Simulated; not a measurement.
**Ba2YCu4O8: optical response**

The task, for Ba2YCu4O8: find the equilibrium cell, relax to small forces and stress, estimate band transport and get the dielectric function.

Method: DFT PBE, scalar-relativistic, plane waves, PAW.

**1. The structure to begin with**

It takes space group Cmmm (No. 65, orthorhombic). The conventional cell has a = 3.871 Å, b = 27.231 Å, c = 3.840 Å, α = 90.00°, β = 90.00°, γ = 90.00°. Ba (site symmetry m2m) has 10 O at 2.74 to 2.97 Å as nearest neighbours. Y (site symmetry mmm) has 8 O at 2.39 to 2.41 Å as nearest neighbours. Around Cu (site symmetry m2m) lie 4 O at 1.83 to 1.94 Å. Cu (site symmetry m2m) is surrounded by 4 O at 1.94 to 1.95 Å. O (site symmetry m2m) has 1 Cu at 1.83 Å as nearest neighbours. O (site symmetry m2m) has 2 Cu at 1.94 Å and 2 Y at 2.41 Å as nearest neighbours. O (site symmetry m2m) has 2 Cu at 1.95 Å and 2 Y at 2.39 Å as nearest neighbours. O (site symmetry m2m) has 3 Cu at 1.87 to 1.94 Å as nearest neighbours.

Coordinates:

```
CELL_PARAMETERS angstrom
1.93540 -13.61545 0.00000
1.93540 13.61545 0.00000
0.00000 0.00000 3.84020
ATOMIC_POSITIONS crystal
Ba 0.36498 0.63502 0.50000
Ba 0.63502 0.36498 0.50000
Y 0.50000 0.50000 0.50000
Cu 0.78704 0.21296 0.00000
Cu 0.21296 0.78704 0.00000
Cu 0.93862 0.06138 0.00000
Cu 0.06138 0.93862 0.00000
O 0.85438 0.14562 0.00000
O 0.14562 0.85438 0.00000
O 0.94747 0.05253 0.50000
O 0.05253 0.94747 0.50000
O 0.44786 0.55214 0.00000
O 0.55214 0.44786 0.00000
O 0.28178 0.71822 0.00000
O 0.71822 0.28178 0.00000
```

The structure comes from the Crystallography Open Database.

**2. Probe: one point at the start**

Input file input.yaml:

```yaml
crystal:
  lattice:
    - [1.9354, -13.61545, 0.0]
    - [1.9354, 13.61545, 0.0]
    - [0.0, 0.0, 3.8402]
  atoms:
    - { symbol: Ba, position: [0.36498, 0.63502, 0.5] }
    - { symbol: Ba, position: [0.63502, 0.36498, 0.5] }
    - { symbol: "Y", position: [0.5, 0.5, 0.5] }
    - { symbol: Cu, position: [0.78704, 0.21296, 0.0] }
    - { symbol: Cu, position: [0.21296, 0.78704, 0.0] }
    - { symbol: Cu, position: [0.93862, 0.06138, 0.0] }
    - { symbol: Cu, position: [0.06138, 0.93862, 0.0] }
    - { symbol: O, position: [0.85438, 0.14562, 0.0] }
    - { symbol: O, position: [0.14562, 0.85438, 0.0] }
    - { symbol: O, position: [0.94747, 0.05253, 0.5] }
    - { symbol: O, position: [0.05253, 0.94747, 0.5] }
    - { symbol: O, position: [0.44786, 0.55214, 0.0] }
    - { symbol: O, position: [0.55214, 0.44786, 0.0] }
    - { symbol: O, position: [0.28178, 0.71822, 0.0] }
    - { symbol: O, position: [0.71822, 0.28178, 0.0] }
basis:
  ecutwfc: 420
kpoints:
  mp_grid: { grid: [6, 6, 6] }
hamiltonian:
  xc: pbe
scf:
  occupations: { method: gaussian, width: 0.1 }
output:
  forces: true
  stress: true
  eigenvalues: true
```

The run is started by

```bash
$ dft run input.yaml --threads 8 --pin off --max-ram 22528MiB --backend cpu --events-out ev --progress --plain --runs-dir out
```

The log of the run, cut to the lines that bear on the results:

```text
Warning: RAYON_NUM_THREADS=8 ignored (pool sized by the plan → 8); use --threads N
[...]
Pseudopotentials: kind: paw
Pseudopotential: Ba, paw, valence charge 10, recommended cutoff 420 eV (normal), Ba.paw
Pseudopotential: Y, paw, valence charge 11, recommended cutoff 420 eV (normal), Y.paw
Pseudopotential: Cu, paw, valence charge 19, recommended cutoff 420 eV (normal), Cu.paw
Pseudopotential: O, paw, valence charge 6, recommended cutoff 420 eV (normal), O.paw
Functional definition: PBE
[...]
Crystal: 15 atoms, lattice volume = 202.389 Å³
Basis set: ecut = 420 eV, 3979 PW (Γ), FFT grids on a1+a2, a2, a3, exchange–correlation on 54×192×54 points (8 copies of the dense FFT grid, shifted against one another)
[...]
Entropy (-TS):   -0.025286 eV (-1.686 meV/atom)
Fermi energy:    10.348443 eV
[...]
--- Forces (eV/Å), atoms counted from 1 ---
  atom   1  Ba     0.00000000     0.17760453     0.00000000
  atom   2  Ba     0.00000000    -0.17760453     0.00000000
  atom   3  Y      0.00000000     0.00000000     0.00000000
  atom   4  Cu     0.00000000    -0.27559230     0.00000000
  atom   5  Cu     0.00000000     0.27559230     0.00000000
  atom   6  Cu     0.00000000     0.04840413     0.00000000
  atom   7  Cu     0.00000000    -0.04840413     0.00000000
  atom   8  O      0.00000000    -0.18611018     0.00000000
[...]
--- Stress (GPa, compression-positive) ---
        2.991760       0.000000       0.000000
        0.000000       3.466277       0.000000
        0.000000       0.000000       2.694989
  P = ⅓ Tr σ = 3.0510 GPa (30.510 kbar)
--- Band table (eV; the first three rows and the last of 52) ---
[...]
```

It took 14 s on 8 threads of AMD EPYC 7R43 (Zen 3), shared host; peak memory 1.6 GiB.

From the probe: pressure 3.1 GPa, largest force 0.28 eV/Å, gap on this mesh none (metal). The gap decides the next run's mesh: 10×10×10 points.

**3. Full relaxation**

input.yaml: that of step 2 with these lines changed.

```diff
@@ -24,3 +24,3 @@
 kpoints:
-  mp_grid: { grid: [6, 6, 6] }
+  mp_grid: { grid: [10, 10, 10] }
 hamiltonian:
@@ -33 +33,6 @@
   eigenvalues: true
+relax:
+  adjacent_minimum: "off"
+  f_tol: 0.005
+  max_steps: 80
+  cell: { stress_tol: 0.05 }
```

The run is started by

```bash
$ dft run input.yaml --threads 8 --pin off --max-ram 22528MiB --backend cpu --events-out ev --progress --plain --runs-dir out
```

The log of the run:

```text
Warning: RAYON_NUM_THREADS=8 ignored (pool sized by the plan → 8); use --threads N
basis.fft_grid_basis auto: the FFT boxes are laid along the combinations [[1, 1, 0], [0, 1, 0], [0, 0, 1]] of the cell's own vectors, 3.871, 13.752 and 3.840 Å long. The dense box has 27×96×27 points. Along the cell's own vectors, as sized, it would have 96×96×27, 3.56 times as many. Of the 8 symmetry operations that the crystal satisfies within crystal.symmetry.tolerance (time reversal apart; of a slab, those that keep its plane) the dense box along the cell's own vectors carries 8, and the one as laid loses 4 of those. basis.fft_grid_basis: typed keeps the cell's own vectors: state it where this run's energies or levels are differenced outside the engine with another run's, or held beside a run that keeps those vectors.
Engine: dft, x86_64-unknown-linux-gnu
[... 6 set-up lines as earlier in the session ...]
  parameter kappa = 0.804
  parameter beta = 0.06672455060314922
  exchange = pbe_x(kappa = kappa, mu = beta*pi^2/3)
  correlation = pbe_c(beta = beta)
Crystal: 15 atoms, lattice volume = 202.389 Å³
Basis set: ecut = 420 eV, 3979 PW (Γ), FFT grids on a1+a2, a2, a3, exchange–correlation on 54×192×54 points (8 copies of the dense FFT grid, shifted against one another)
Bands: 93, of which v1, the nominal top of the filled ones, is band 78 counted from 1 (77 counted from 0)
Symmetry: 8 space group operations
Space group: Cmmm (ITA 65), of the structure as read, at distance tolerance 5.9e-5 Å
k-points: 186 of 1000
Non-local potential: Ba, projectors of the file, l = 0: 3, l = 1: 2, l = 2: 2, l = 3: 2
Non-local potential: Y, projectors of the file, l = 0: 3, l = 1: 2, l = 2: 2, l = 3: 1
Non-local potential: Cu, projectors of the file, l = 0: 3, l = 1: 2, l = 2: 3, l = 3: 1
Non-local potential: O, projectors of the file, l = 0: 2, l = 1: 2, l = 2: 1
PAW form: soft (Blöchl's): semilocal exchange-correlation on the pseudo side does not see the compensation charge
PAW one-centre angular grid: Ba, 194 points (default); XC on 64 Gauss nodes
PAW one-centre angular grid: Y, 590 points (default); XC on 64 Gauss nodes
PAW one-centre angular grid: Cu, 590 points (default); XC on 64 Gauss nodes
PAW one-centre angular grid: O, 110 points (default); XC on 64 Gauss nodes
Initial density: superposition of atomic densities (neutral atoms: chi_scale 0, normalization atom), corrected by the library's trained network
Initial wavefunctions: pseudopotential atomic-orbital guess
Functional: x = pbe(κ = 0.804, μ = 0.2195149727645171), c = pbe(β = 0.06672455060314922)
SCF iter   1: F=—  HF=-46793.174655 eV  |F-HF|=—  |Δ(HF+E_count)|=         —  Δρ=3.06e-3  dr2=4.47e-2  ethr=1.77e-3  ⟨swp⟩=5.1  Hψ=69357  notcnv=0  defer=1005
preconditioner: auto → LDOS  [metal: Δε(μ)=0.029 eV  Ē_g=12.279 eV  σ=0.100 eV  W_gap=0.16  n_scr=68 (ndim 8)  ℏωp=28.7 eV  f_vac=0.057  D(μ)=3.48/eV (n_scr^D=16)  β→1.0]
SCF iter   2: F=—  HF=-46793.175748 eV  |F-HF|=—  |Δ(HF+E_count)|=   1.09e-3  Δρ=1.39e-3  dr2=5.51e-3  ethr=2.88e-5  ⟨swp⟩=2.5  Hψ=32695  notcnv=0  defer=1100
SCF iter   3: F=—  HF=-46793.175548 eV  |F-HF|=—  |Δ(HF+E_count)|=   2.00e-4  Δρ=8.79e-4  dr2=1.02e-3  ethr=3.55e-6  ⟨swp⟩=2.0  Hψ=28153  notcnv=0  defer=1100
SCF iter   4: F=—  HF=-46793.175243 eV  |F-HF|=—  |Δ(HF+E_count)|=   3.05e-4  Δρ=2.14e-4  dr2=6.69e-5  ethr=6.56e-7  ⟨swp⟩=2.0  Hψ=29677  notcnv=0  defer=1100
SCF iter   5: F=—  HF=-46793.175086 eV  |F-HF|=—  |Δ(HF+E_count)|=   1.57e-4  Δρ=1.11e-4  dr2=2.59e-5  ethr=4.32e-8  ⟨swp⟩=2.3  Hψ=29998  notcnv=0  defer=1100
SCF iter   6: F=—  HF=-46793.175085 eV  |F-HF|=—  |Δ(HF+E_count)|=   1.24e-6  Δρ=4.04e-5  dr2=2.20e-6  ethr=1.67e-8  ⟨swp⟩=2.5  Hψ=28613  notcnv=0  defer=1100
SCF iter   7: F=—  HF=-46793.175085 eV  |F-HF|=—  |Δ(HF+E_count)|=   9.82e-8  Δρ=2.13e-5  dr2=6.53e-7  ethr=1.42e-9  ⟨swp⟩=2.3  Hψ=29849  notcnv=0  defer=1100
SCF iter   8: F=—  HF=-46793.175085 eV  |F-HF|=—  |Δ(HF+E_count)|=   2.00e-7  Δρ=9.93e-6  dr2=2.03e-7  ethr=4.21e-10  ⟨swp⟩=2.0  Hψ=26165  notcnv=0  defer=1100
SCF iter   9: F=-46793.175085 eV  HF=-46793.175085 eV  |F-HF|=8.99e-9  |Δ(HF+E_count)|=   8.77e-9  Δρ=2.35e-6  dr2=1.16e-8  ethr=6.45e-11  ⟨swp⟩=11.8  Hψ=78520  notcnv=0
SCF 1 converged in 9 iterations: F = -46793.175085 eV  dr2 = 1.16e-8
relax step   1: F+E_penalty+E_count = -46793.17508530 eV  Δ(F+E_penalty+E_count) = +0.000e0 eV  max|allowed force component| = 1.919e-1 eV/Å  Δτ_max = 0.0000 Å  P = +2.994 GPa  Ω = 202.389 Å³  (9 SCF iters, dr2 threshold 1.00e-7 eV, accepted)
[... from here on, the SCF cycles and remarks between the steps are left out ...]
relax step   2: F+E_penalty+E_count = -46793.12877578 eV  Δ(F+E_penalty+E_count) = +4.631e-2 eV  max|allowed force component| = 5.656e-1 eV/Å  Δτ_max = 0.1491 Å  P = +0.462 GPa  Ω = 206.537 Å³  energy of the carried Pulay correction = -1.321e-2 eV  (10 SCF iters, dr2 threshold 1.50e-6 eV, rejected (line search))
relax step   3: F+E_penalty+E_count = -46793.20425507 eV  Δ(F+E_penalty+E_count) = -2.917e-2 eV  max|allowed force component| = 7.654e-2 eV/Å  Δτ_max = 0.0293 Å  P = -0.079 GPa  Ω = 207.243 Å³  energy of the carried Pulay correction = -1.543e-2 eV  (14 SCF iters, accepted)
relax step   4: F+E_penalty+E_count = -46793.20624464 eV  Δ(F+E_penalty+E_count) = -1.990e-3 eV  max|allowed force component| = 2.514e-2 eV/Å  Δτ_max = 0.0080 Å  P = -0.004 GPa  Ω = 207.041 Å³  energy of the carried Pulay correction = -1.480e-2 eV  (6 SCF iters, dr2 threshold 3.66e-7 eV, accepted)
relax step   5: F+E_penalty+E_count = -46793.20664658 eV  Δ(F+E_penalty+E_count) = -4.019e-4 eV  max|allowed force component| = 1.244e-2 eV/Å  Δτ_max = 0.0018 Å  P = +0.009 GPa  Ω = 206.972 Å³  energy of the carried Pulay correction = -1.458e-2 eV  (7 SCF iters, dr2 threshold 3.95e-8 eV, accepted)
relax step   6: F+E_penalty+E_count = -46793.20684189 eV  Δ(F+E_penalty+E_count) = -1.953e-4 eV  max|allowed force component| = 1.520e-2 eV/Å  Δτ_max = 0.0045 Å  P = +0.007 GPa  Ω = 206.910 Å³  energy of the carried Pulay correction = -1.439e-2 eV  (8 SCF iters, dr2 threshold 9.68e-9 eV, accepted)
relax step   7: F+E_penalty+E_count = -46793.20684341 eV  Δ(F+E_penalty+E_count) = -1.520e-6 eV  max|allowed force component| = 2.796e-3 eV/Å  Δτ_max = 0.0026 Å  P = +0.001 GPa  Ω = 206.932 Å³  energy of the carried Pulay correction = -1.446e-2 eV  (7 SCF iters, dr2 threshold 1.44e-8 eV, accepted)
relax step   8: F+E_penalty+E_count = -46793.22314137 eV  Δ(F+E_penalty+E_count) = -1.630e-2 eV  max|allowed force component| = 2.550e-3 eV/Å  Δτ_max = 0.0000 Å  P = +0.132 GPa  Ω = 206.932 Å³  stress off target by 1.56e-1 GPa  SCF on the basis re-selected at this cell (its energy is not comparable with the rows above)  (10 SCF iters)
relax step   9: F+E_penalty+E_count = -46793.22231635 eV  Δ(F+E_penalty+E_count) = +8.250e-4 eV  max|allowed force component| = 6.744e-3 eV/Å  Δτ_max = 0.0015 Å  P = -0.015 GPa  Ω = 207.220 Å³  energy of the carried Pulay correction = -9.190e-4 eV  (7 SCF iters, dr2 threshold 6.09e-8 eV, accepted)
relax step  10: F+E_penalty+E_count = -46793.22235566 eV  Δ(F+E_penalty+E_count) = -3.931e-5 eV  max|allowed force component| = 4.633e-3 eV/Å  Δτ_max = 0.0023 Å  P = -0.013 GPa  Ω = 207.211 Å³  energy of the carried Pulay correction = -8.906e-4 eV  (8 SCF iters, dr2 threshold 2.84e-9 eV, accepted)
relax step  11: F+E_penalty+E_count = -46793.22324750 eV  Δ(F+E_penalty+E_count) = -8.918e-4 eV  max|allowed force component| = 4.600e-3 eV/Å  Δτ_max = 0.0000 Å  P = -0.009 GPa  Ω = 207.211 Å³  stress off target by 1.32e-2 GPa  SCF on the basis re-selected at this cell (its energy is not comparable with the rows above)  (7 SCF iters)
basis re-selected at this cell: Δ(F+E_penalty+E_count) = -8.918e-4 eV, ΔP = +0.003 GPa vs the last step (what re-selecting the basis moved, of the pressure what is left beyond the Pulay correction that the steps carried, after the strain that the cell walked since its last selection, with what the two solves' SCF thresholds leave and, on support functions, any second-order correction that the steps lacked; it is no measure of the basis error at this ecutwfc). This SCF's stress stands 1.32e-2 GPa from its target on what of the cell is left free (relax.cell.stress_tol is 5.00e-2 GPa) and its largest allowed force component is 4.60e-3 eV/Å (relax.f_tol is 5.00e-3 eV/Å): within both
SCF converged after 7 iterations
Free energy (F): -46793.223247 eV
Harris-Foulkes:  -46793.223247 eV  (|F-HF|=5.82e-11)
Internal energy: -46793.204566 eV  (E = F + TS)
E sigma→0 (E₀):  -46793.213907 eV
Entropy (-TS):   -0.018681 eV (-1.245 meV/atom)
Fermi energy:    9.939590 eV
--- Per-component energies (eV) ---
  E_band       = -1992.401457
  E_kinetic    = 3228.878097
  E_local      = -26916.282019  (includes V_loc(G=0)·N_el)
  E_nonlocal   = 2097.424940
  E_hartree    = 11733.813413
  E_xc         = -1459.415749
  E_vxc        = -1687.606843  (∫ρ·V_xc dr)
  E_paw        = -21174.064935  (= ΣΔE_a)
  E_vpaw       = -2182.462691  (= ΣTr[D̂ρ^β])
  E_aug_tail   = 0.020952  (compensation charges beyond the density's cutoff)
  E_ewald      = -14303.579265
  E_smearing   = -0.018681  (= −TS)
  E_closure    = -0.000000  (closes the sum)
  Σ components = -46793.223247   (vs F -46793.223247, Δ=0.00e0)
--- Forces (eV/Å), atoms counted from 1 ---
  atom   1  Ba     0.00000000    -0.00459995     0.00000000
  atom   2  Ba     0.00000000     0.00459995     0.00000000
  atom   3  Y      0.00000000     0.00000000     0.00000000
  atom   4  Cu     0.00000000     0.00018792     0.00000000
  atom   5  Cu     0.00000000    -0.00018792     0.00000000
  atom   6  Cu     0.00000000     0.00049228     0.00000000
  atom   7  Cu     0.00000000    -0.00049228     0.00000000
  atom   8  O      0.00000000     0.00047159     0.00000000
  atom   9  O      0.00000000    -0.00047159     0.00000000
  atom  10  O      0.00000000    -0.00213209     0.00000000
  atom  11  O      0.00000000     0.00213209     0.00000000
  atom  12  O      0.00000000    -0.00256391     0.00000000
  atom  13  O      0.00000000     0.00256391     0.00000000
  atom  14  O      0.00000000     0.00085106     0.00000000
  atom  15  O      0.00000000    -0.00085106     0.00000000
  max |Σ_I F_I| component: 4.34e-19 eV/Å
--- Stress (GPa, compression-positive) ---
       -0.008528       0.000000       0.000000
        0.000000      -0.013159       0.000000
        0.000000       0.000000      -0.005826
  P = ⅓ Tr σ = -0.0092 GPa (-0.092 kbar)
--- Band table (eV; the first three rows and the last of 186) ---
  k-point 0: bands = ["-102.7362", "-102.7350", "-102.4488", "-102.4488", "-60.3338", "-60.3248", "-60.2861", "-60.2780", "-59.9834", "-59.9834", "-59.9550", "-59.9549", "-59.6715", "-59.6701", "-59.5203", "-59.5196", "-31.1767", "-15.9392", "-15.9387", "-11.6410", "-11.1665", "-11.1581", "-8.4832", "-8.3021", "-7.5825", "-7.4134", "-7.1754", "-6.9158", "-6.6777", "-6.6392", "-1.2107", "-1.1747", "-0.9243", "-0.9227", "-0.8569", "-0.8552", "4.6676", "4.7733", "5.0921", "5.1410", "5.1419", "5.3420", "5.4399", "5.4530", "6.0385", "6.3367", "6.3826", "6.4139", "6.7960", "6.8637", "7.1157", "7.3308", "7.3641", "7.3680", "7.3722", "7.4171", "7.5034", "7.5190", "7.5429", "7.5831", "7.6064", "7.6239", "7.6923", "7.7085", "7.7236", "8.1355", "8.2506", "8.3120", "8.4393", "8.4768", "8.5000", "8.5422", "8.6060", "8.8734", "9.2342", "9.2697", "9.2783", "9.3510", "9.3512", "9.3910", "12.5122", "13.3358", "13.3430", "13.7144", "14.3929", "15.0922", "15.1155", "15.4025", "15.8782", "16.5803", "16.6777", "16.7739", "16.8128"]
[... 3 lines left out ...]
--- Relaxed structure (9 steps of the walk, 8 accepted, 2 SCFs on fresh bases) ---
  F+E_penalty+E_count = -46793.22324750 eV   max|allowed force component| = 4.600e-3 eV/Å   (the final SCF, on the basis selected at the relaxed cell)
  cell:  # Å, volume = 207.2106 Å³
    - [1.9487846183358615, -13.717884667159991, 0.0]
    - [1.9487846183358615, 13.717884667159991, 0.0]
    - [0.0, 0.0, 3.8755282171100935]
  atoms:
    - { symbol: Ba, position: [0.36403272438307865, 0.6359672756169213, 0.5] }
    - { symbol: Ba, position: [0.6359672756169213, 0.36403272438307865, 0.5] }
    - { symbol: Y, position: [0.5, 0.5, 0.5] }
    - { symbol: Cu, position: [0.7869121253795202, 0.2130878746204798, 0.0] }
    - { symbol: Cu, position: [0.2130878746204798, 0.7869121253795202, 0.0] }
    - { symbol: Cu, position: [0.9386448047013617, 0.06135519529863831, 0.0] }
    - { symbol: Cu, position: [0.06135519529863831, 0.9386448047013617, 0.0] }
    - { symbol: O, position: [0.8541857182082634, 0.1458142817917366, 0.0] }
    - { symbol: O, position: [0.1458142817917366, 0.8541857182082634, 0.0] }
    - { symbol: O, position: [0.9478450882775795, 0.05215491172242043, 0.5] }
    - { symbol: O, position: [0.05215491172242043, 0.9478450882775795, 0.5] }
    - { symbol: O, position: [0.44783902163351214, 0.5521609783664878, 0.0] }
    - { symbol: O, position: [0.5521609783664878, 0.44783902163351214, 0.0] }
    - { symbol: O, position: [0.2820461939786111, 0.7179538060213889, 0.0] }
    - { symbol: O, position: [0.7179538060213889, 0.2820461939786111, 0.0] }
```

Run time: 11 min. Hardware: 8 threads of AMD EPYC 7R43 (Zen 3), shared host; peak memory 2.9 GiB.

Relaxation path:

| step | E - E(step 1) (eV/cell) | largest force component (eV/Å) | pressure (GPa) | volume (Å³) |
| --- | --- | --- | --- | --- |
| 1 | 0.0000 | 0.1919 | 2.99 | 202.39 |
| 2 | 0.0463 | 0.5656 | 0.46 | 206.54 |
| 3 | -0.0292 | 0.0765 | -0.08 | 207.24 |
| 4 | -0.0312 | 0.0251 | 0.00 | 207.04 |
| 5 | -0.0316 | 0.0124 | 0.01 | 206.97 |
| 6 | -0.0318 | 0.0152 | 0.01 | 206.91 |
| 7 | -0.0318 | 0.0028 | 0.00 | 206.93 |
| 8 | -0.0481 | 0.0026 | 0.13 | 206.93 |
| 9 | -0.0472 | 0.0067 | -0.01 | 207.22 |
| 10 | -0.0473 | 0.0046 | -0.01 | 207.21 |
| 11 | -0.0482 | 0.0046 | -0.01 | 207.21 |

Step 1 is the start. Steps 8, 11 each repeat the geometry before them on a plane-wave basis chosen anew, so the energy can jump there without any move. Step 2 was tried and not accepted.

Lengths and angles in the start's conventional setting:

|  | before | after | change |
| --- | --- | --- | --- |
| a (Å) | 3.871 | 3.898 | +0.7 % |
| b (Å) | 27.231 | 27.436 | +0.8 % |
| c (Å) | 3.840 | 3.876 | +0.9 % |
| volume (Å³/atom) | 13.49 | 13.81 | +2.4 % |
| shortest distance (Å) | 1.834 | 1.846 | +0.7 % |
| space group (0.01 Å) | Cmmm | Cmmm | same |

The run keeps the 8 symmetry operations of the start, so it could not have lowered the symmetry.

(Continued in part 2 of 3.)
